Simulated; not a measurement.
# CH3AlF2: a spread of methods and bases

Aim: run CH3AlF2 under a spread of inputs, and see what each costs and gives.

Program: an electronic-structure code, Gaussian basis. Level of theory: the settings change from run to run. These are calculated values, not measurements.

## Step 1: The geometry

The structure was relaxed beforehand with PBE0-D4 in a triple-zeta def2 set.

SMILES `F[CH2][AlH][F]`, 7 atoms, charge 0, spin multiplicity 1.

Atoms are counted from 1 here; the program's logs count them from 0.

Bond lengths: F1–C2 1.392 Å, C2–Al3 1.974 Å, C2–H5 1.099 Å, C2–H6 1.099 Å, Al3–F4 1.647 Å, Al3–H7 1.578 Å. Angles: F1–C2–Al3 112.9°, F1–C2–H5 108.0°, F1–C2–H6 108.0°, Al3–C2–H5 111.1°, Al3–C2–H6 111.0°, H5–C2–H6 105.6°, C2–Al3–F4 119.6°, C2–Al3–H7 122.4°, F4–Al3–H7 118.0°.

As a file:

| atom | x (Å) | y (Å) | z (Å) |
| --- | --- | --- | --- |
| F1 | -1.72167 | 0.76098 | 0.03404 |
| C2 | -0.34009 | 0.80344 | -0.13420 |
| Al3 | 0.51953 | -0.95402 | 0.12980 |
| F4 | -0.40612 | -2.26302 | 0.50492 |
| H5 | -0.13254 | 1.19747 | -1.13860 |
| H6 | 0.06401 | 1.54920 | 0.56419 |
| H7 | 2.07797 | -1.16205 | -0.00595 |

## Step 2: SVWN5/def2-SVPD

Set apart from the defaults: charge -1, multiplicity 2, restricted open-shell orbitals, atoms shaken by 0.15 Å, finite nuclei, relativity set to scalar.

in.yaml

```yaml
crystal:
  periodic: [false, false, false]
  atoms:
    - {symbol: F, position_ang: [-1.704722, 1.208588, 0.367237]}
    - {symbol: C, position_ang: [-0.246795, 0.668776, -0.486733]}
    - {symbol: Al, position_ang: [0.528579, -0.920479, 0.178574]}
    - {symbol: F, position_ang: [-0.350219, -2.165580, 0.539922]}
    - {symbol: H, position_ang: [-0.100529, 0.996994, -1.248331]}
    - {symbol: H, position_ang: [0.041518, 1.665772, 0.644153]}
    - {symbol: H, position_ang: [2.112285, -0.995037, -0.081195]}
basis:
  gaussian: {orbitals: def2-SVPD, nuclear_model: gaussian}
total_charge: -1
magnetization: {spin_polarized: false, initial_magnetization: 1}
hamiltonian: {xc: {name: SVWN5}, pseudopotentials: {relativity: scalar}}
output: {forces: true}
```

Started as:

```console
> dft run in.yaml --threads 2 --pin off --events-out ev --progress --plain --max-ram 4352MiB
```

Log:

```text
Functional definition: SVWN5
  name "SVWN5"
  cite "Dirac, Proc. Camb. Phil. Soc. 26, 376 (1930) doi:10.1017/S0305004100016108"
  cite "Slater, Phys. Rev. 81, 385 (1951) doi:10.1103/PhysRev.81.385"
  cite "Vosko, Wilk & Nusair, Can. J. Phys. 58, 1200 (1980) doi:10.1139/p80-159"
  exchange = slater_x
  correlation = vwn5_c
960 factors; their error is unknown
mean field evaluation 1: about -13039.8442 eV, gradient 5.8e1 eV
mean field evaluation 2: about -12993.2616 eV, gradient 1.2e2 eV
mean field evaluation 4: about -13043.9403 eV, gradient 4.1e1 eV
mean field evaluation 8: about -13048.9218 eV, gradient 4.1e-1 eV
mean field evaluation 16: about -13048.8741 eV, gradient 3.3e-3 eV
mean field evaluation 32: about -13048.1568 eV, gradient 8.8e0 eV
mean field -13048.87410953 eV, -479.5372786809 hartree, gradient 1.1e-5 eV, S^2 0.750000; 6 other end points of the search recorded, 0 dependent functions left out
the calculation of the forces begins
reference -13048.87416220 eV, -479.5372806161 hartree; 21, 20 occupied and 93, 94 virtual orbitals, 960 factors
Total energy: -13048.87416220 eV, -479.5372806161 hartree
Relativity: scalar
Atom 0 at    -1.704722     1.208588     0.367237 Å, force    -0.374752    -0.279798    -0.721634 eV/Å
Atom 1 at    -0.246795     0.668776    -0.486733 Å, force    -2.187148    -5.747489    20.770319 eV/Å
Atom 2 at     0.528579    -0.920479     0.178574 Å, force     2.028311     4.400960    -1.003539 eV/Å
Atom 3 at    -0.350219    -2.165580     0.539922 Å, force    -2.328824    -4.042589     1.073423 eV/Å
Atom 4 at    -0.100529     0.996994    -1.248331 Å, force     2.415015     8.320729   -17.592317 eV/Å
Atom 5 at     0.041518     1.665772     0.644153 Å, force     0.364674    -2.411614    -2.711574 eV/Å
Atom 6 at     2.112285    -0.995037    -0.081195 Å, force     0.082724    -0.240198     0.185323 eV/Å
Dipole moment:     0.258784    -0.387072    -0.237534 e Å
```

Run time: 3.5 s. Hardware: 2 threads of Arm Neoverse V1, shared host.

Largest force 21.662 eV/Å.

## Step 3: LC-wPBE/def2-TZVPP

This run has coordinates scaled by 1.05, density fitting with def2-universal-jkfit, the search for lower states set to light.

in.yaml

```yaml
crystal:
  periodic: [false, false, false]
  atoms:
    - {symbol: F, position_ang: [-1.807748, 0.799034, 0.035736]}
    - {symbol: C, position_ang: [-0.357093, 0.843608, -0.140908]}
    - {symbol: Al, position_ang: [0.545507, -1.001717, 0.136291]}
    - {symbol: F, position_ang: [-0.426429, -2.376174, 0.530167]}
    - {symbol: H, position_ang: [-0.139164, 1.257347, -1.195530]}
    - {symbol: H, position_ang: [0.067209, 1.626656, 0.592400]}
    - {symbol: H, position_ang: [2.181873, -1.220153, -0.006248]}
basis:
  gaussian: {orbitals: def2-TZVPP, fitting: {mean_field: def2-universal-jkfit}}
hamiltonian: {xc: {name: LC-wPBE}}
scf: {lower_state_search: light}
```

The command is unchanged.

Log:

```text
Functional definition: LC-wPBE
  name "LC-wPBE"
  cite "Vydrov & Scuseria, J. Chem. Phys. 125, 234109 (2006) doi:10.1063/1.2409292"
  cite "Heyd & Scuseria, J. Chem. Phys. 120, 7274 (2004) doi:10.1063/1.1668634"
  cite "Ernzerhof & Perdew, J. Chem. Phys. 109, 3313 (1998) doi:10.1063/1.476928"
  cite "Perdew, Burke & Ernzerhof, Phys. Rev. Lett. 77, 3865 (1996) doi:10.1103/PhysRevLett.77.3865"
  parent pbe
  parameter omega = 0.4/bohr
  exchange = pbe_x_sr(omega) + exact_x_lr(omega)
  correlation = pbe_c
411 factors; integrals over basis functions are off by at most 1.6e0 eV
411 factors; integrals over basis functions are off by at most 1.8e-4 eV
mean field evaluation 1: about -13111.1701 eV, gradient 4.7e1 eV
mean field evaluation 2: about -13110.4991 eV, gradient 5.9e1 eV
mean field evaluation 4: about -13114.8539 eV, gradient 1.9e0 eV
mean field evaluation 8: about -13114.8661 eV, gradient 6.4e-2 eV
mean field -13114.86611804 eV, -481.9624402626 hartree, gradient 5.1e-5 eV, S^2 0.000000; 0 other end points of the search recorded, 0 dependent functions left out
reference -13114.86611805 eV, -481.9624402628 hartree; 20, 20 occupied and 157, 157 virtual orbitals, 411 factors
Total energy: -13114.86611805 eV, -481.9624402628 hartree
```

Wall time 2 s (2 threads of Arm Neoverse V1, shared host); peak memory 0.25 GiB.

## Step 4: B3LYP/6-31G*

Set apart from the defaults: charge +1, multiplicity 2, a point charge of 1.00 e beside it, the search for lower states set to full.

in.yaml

```yaml
crystal:
  periodic: [false, false, false]
  atoms:
    - {symbol: F, position_ang: [-1.721665, 0.760984, 0.034035]}
    - {symbol: C, position_ang: [-0.340088, 0.803436, -0.134198]}
    - {symbol: Al, position_ang: [0.519530, -0.954016, 0.129801]}
    - {symbol: F, position_ang: [-0.406123, -2.263023, 0.504921]}
    - {symbol: H, position_ang: [-0.132537, 1.197473, -1.138600]}
    - {symbol: H, position_ang: [0.064008, 1.549197, 0.564190]}
    - {symbol: H, position_ang: [2.077975, -1.162050, -0.005950]}
basis:
  gaussian: {orbitals: "6-31G*", point_charges: [{charge: 1.00, position_ang: [4.800, -0.880, 0.839]}]}
total_charge: 1
magnetization: {spin_polarized: true, initial_magnetization: 1}
hamiltonian: {xc: {name: B3LYP}}
scf: {lower_state_search: full}
output: {forces: true}
```

Same command.

Log:

```text
Functional definition: B3LYP
  name "B3LYP"
  cite "Stephens, Devlin, Chabalowski & Frisch, J. Phys. Chem. 98, 11623 (1994) doi:10.1021/j100096a001"
  cite "Becke, Phys. Rev. A 38, 3098 (1988) doi:10.1103/PhysRevA.38.3098"
  cite "Lee, Yang & Parr, Phys. Rev. B 37, 785 (1988) doi:10.1103/PhysRevB.37.785"
  cite "Vosko, Wilk & Nusair, Can. J. Phys. 58, 1200 (1980) doi:10.1139/p80-159"
  parameter a0 = 0.2
  parameter ax = 0.72
  parameter ac = 0.81
  exchange = (1 - a0 - ax)*slater_x + ax*b88_x + a0*exact_x
  correlation = (1 - ac)*vwn_rpa_c + ac*lyp_c
657 factors; integrals over basis functions are off by at most 7.3e-4 eV
mean field evaluation 1: about -13091.6842 eV, gradient 5.9e1 eV
mean field evaluation 2: about -13091.7917 eV, gradient 5.8e1 eV
mean field evaluation 4: about -13102.6731 eV, gradient 1.9e1 eV
mean field evaluation 8: about -13104.5052 eV, gradient 2.6e-1 eV
mean field evaluation 16: about -13104.5141 eV, gradient 4.5e-3 eV
mean field evaluation 32: about -13070.9220 eV, gradient 4.9e1 eV
mean field evaluation 64: about -13081.5668 eV, gradient 7.6e1 eV
mean field evaluation 96: about -13104.5140 eV, gradient 6.7e-2 eV
mean field -13104.51406438 eV, -481.5820093075 hartree, gradient 5.1e-5 eV, S^2 0.754608; 7 other end points of the search recorded, 0 dependent functions left out
the calculation of the forces begins
reference -13104.51429514 eV, -481.5820177875 hartree; 20, 19 occupied and 50, 51 virtual orbitals, 657 factors
Total energy: -13104.51429514 eV, -481.5820177875 hartree
Atom 0 at    -1.721665     0.760984     0.034035 Å, force     2.433949    -0.528846    -0.165272 eV/Å
Atom 1 at    -0.340088     0.803436    -0.134198 Å, force    -3.531794     3.640507    -0.332146 eV/Å
Atom 2 at     0.519530    -0.954016     0.129801 Å, force    -0.157351    -2.904271     0.379242 eV/Å
Atom 3 at    -0.406123    -2.263023     0.504921 Å, force     0.278667     0.815767    -0.159033 eV/Å
Atom 4 at    -0.132537     1.197473    -1.138600 Å, force     0.107531    -0.879951    -0.649388 eV/Å
Atom 5 at     0.064008     1.549197     0.564190 Å, force     0.250231    -0.546465     0.870911 eV/Å
Atom 6 at     2.077975    -1.162050    -0.005950 Å, force     0.112379     0.505216    -0.019026 eV/Å
Dipole moment:     0.413193     0.899280    -0.274004 e Å
```

Wall time 6.5 s (2 threads of Arm Neoverse V1, shared host).

Largest force 5.083 eV/Å, ⟨S²⟩ 0.755.

## Step 5: PBE/cc-pVDZ

Options: finite nuclei, D3(BJ) with three-body dispersion, the search for lower states set to off.

Edit in.yaml of step 4 so:

```diff
@@ -11,7 +11,4 @@
 basis:
-  gaussian: {orbitals: "6-31G*", point_charges: [{charge: 1.00, position_ang: [4.800, -0.880, 0.839]}]}
-total_charge: 1
-magnetization: {spin_polarized: true, initial_magnetization: 1}
-hamiltonian: {xc: {name: B3LYP}}
-scf: {lower_state_search: full}
-output: {forces: true}
+  gaussian: {orbitals: cc-pVDZ, nuclear_model: gaussian}
+hamiltonian: {xc: {name: PBE}, dispersion: d3bjatm}
+scf: {lower_state_search: off}
```

Launched as before.

Log:

```text
Functional definition: PBE
  name "PBE"
  cite "Perdew, Burke & Ernzerhof, Phys. Rev. Lett. 77, 3865 (1996) doi:10.1103/PhysRevLett.77.3865"
  parent pbe
  parameter kappa = 0.804
  parameter beta = 0.06672455060314922
  exchange = pbe_x(kappa = kappa, mu = beta*pi^2/3)
  correlation = pbe_c(beta = beta)
these checks for a lower state are left out or cut short: stability, starts, cluster_reference, orbital_swaps, neighbouring_geometries, increment
879 factors; their error is unknown
mean field evaluation 1: about -13101.4428 eV, gradient 5.3e1 eV
mean field evaluation 2: about -13086.7132 eV, gradient 1.0e2 eV
mean field evaluation 4: about -13107.2005 eV, gradient 6.1e0 eV
mean field evaluation 8: about -13107.2872 eV, gradient 1.6e-1 eV
mean field evaluation 16: about -13107.2420 eV, gradient 1.7e-5 eV
mean field -13107.24195829 eV, -481.6822575593 hartree, gradient 9.1e-7 eV, S^2 0.000000; 0 other end points of the search recorded, 0 dependent functions left out
reference -13107.24199877 eV, -481.6822590469 hartree; 20, 20 occupied and 55, 55 virtual orbitals, 879 factors
Total energy: -13107.33155614 eV, -481.6855502197 hartree
Checks for a lower state left out: stability, starts, cluster_reference, orbital_swaps, neighbouring_geometries, increment
```

Wall time 0.6 s (2 threads of Arm Neoverse V1, shared host).

## Step 6: wB97X-V/cc-pVTZ

Set apart from the defaults: charge -1, multiplicity 2.

Edit in.yaml of step 5 so:

```diff
@@ -11,4 +11,6 @@
 basis:
-  gaussian: {orbitals: cc-pVDZ, nuclear_model: gaussian}
-hamiltonian: {xc: {name: PBE}, dispersion: d3bjatm}
-scf: {lower_state_search: off}
+  gaussian: {orbitals: cc-pVTZ}
+total_charge: -1
+magnetization: {spin_polarized: true, initial_magnetization: 1}
+hamiltonian: {xc: {name: wB97X-V}}
+output: {forces: true}
```

Same command.

Log:

```text
Functional definition: wB97X-V
  name "wB97X-V"
  cite "Mardirossian & Head-Gordon, Phys. Chem. Chem. Phys. 16, 9904 (2014) doi:10.1039/C3CP54374A"
  cite "Becke, J. Chem. Phys. 107, 8554 (1997) doi:10.1063/1.475007"
  cite "Vydrov & Van Voorhis, J. Chem. Phys. 133, 244103 (2010) doi:10.1063/1.3521275"
  parameter omega = 0.3/bohr
  parameter cx = 0.167
  parameter cx1 = 0.603
  parameter cx2 = 1.194
  parameter css0 = 0.556
  parameter css1 = -0.257
  parameter cos0 = 1.219
  parameter cos1 = -1.850
  parameter b = 6.0
  parameter c = 0.01
  exchange = spin_sum(e_x_unif_sr(omega)*poly(b97_u_x, 1 - cx, cx1, cx2)) + cx*exact_x_sr(omega) + exact_x_lr(omega)
  correlation = spin_sum(e_c_pw_same_spin*poly(b97_u_same, css0, css1))
      + integral(e_c_pw_opposite_spin*poly(b97_u_opposite, cos0, cos1)) + vv10(b, c)
918 factors; their error is unknown
219 factors; integrals over basis functions are off by at most 8.5e-6 eV
mean field evaluation 1: about -13115.3971 eV, gradient 1.7e1 eV
mean field evaluation 2: about -13116.0996 eV, gradient 1.6e1 eV
mean field evaluation 4: about -13116.6988 eV, gradient 6.1e-1 eV
mean field evaluation 8: about -13116.7028 eV, gradient 1.8e-1 eV
mean field evaluation 16: about -13116.7030 eV, gradient 3.0e-3 eV
mean field evaluation 32: about -13115.8237 eV, gradient 3.4e0 eV
mean field -13116.70295455 eV, -482.0299427591 hartree, gradient 4.1e-5 eV, S^2 0.754533; 4 other end points of the search recorded, 0 dependent functions left out
the calculation of the forces begins
reference -13116.70295494 eV, -482.0299427735 hartree; 21, 20 occupied and 145, 146 virtual orbitals, 918 factors
Total energy: -13116.70295494 eV, -482.0299427735 hartree
Atom 0 at    -1.721665     0.760984     0.034035 Å, force    -0.924213     0.138353     0.078104 eV/Å
Atom 1 at    -0.340088     0.803436    -0.134198 Å, force     0.773505     0.548396    -0.205479 eV/Å
Atom 2 at     0.519530    -0.954016     0.129801 Å, force     1.371836     0.618938    -0.272696 eV/Å
Atom 3 at    -0.406123    -2.263023     0.504921 Å, force    -1.193145    -1.466821     0.434304 eV/Å
Atom 4 at    -0.132537     1.197473    -1.138600 Å, force    -0.178365     0.087178    -0.013441 eV/Å
Atom 5 at     0.064008     1.549197     0.564190 Å, force    -0.173138     0.090834     0.015931 eV/Å
Atom 6 at     2.077975    -1.162050    -0.005950 Å, force     0.323519    -0.016878    -0.036723 eV/Å
Dipole moment:    -0.515319     0.563447    -0.059531 e Å
```

Run time: 21 s. Hardware: 2 threads of Arm Neoverse V1, shared host; peak memory 0.53 GiB.

Largest force 1.940 eV/Å, ⟨S²⟩ 0.755.

[end of part 1 of 2]
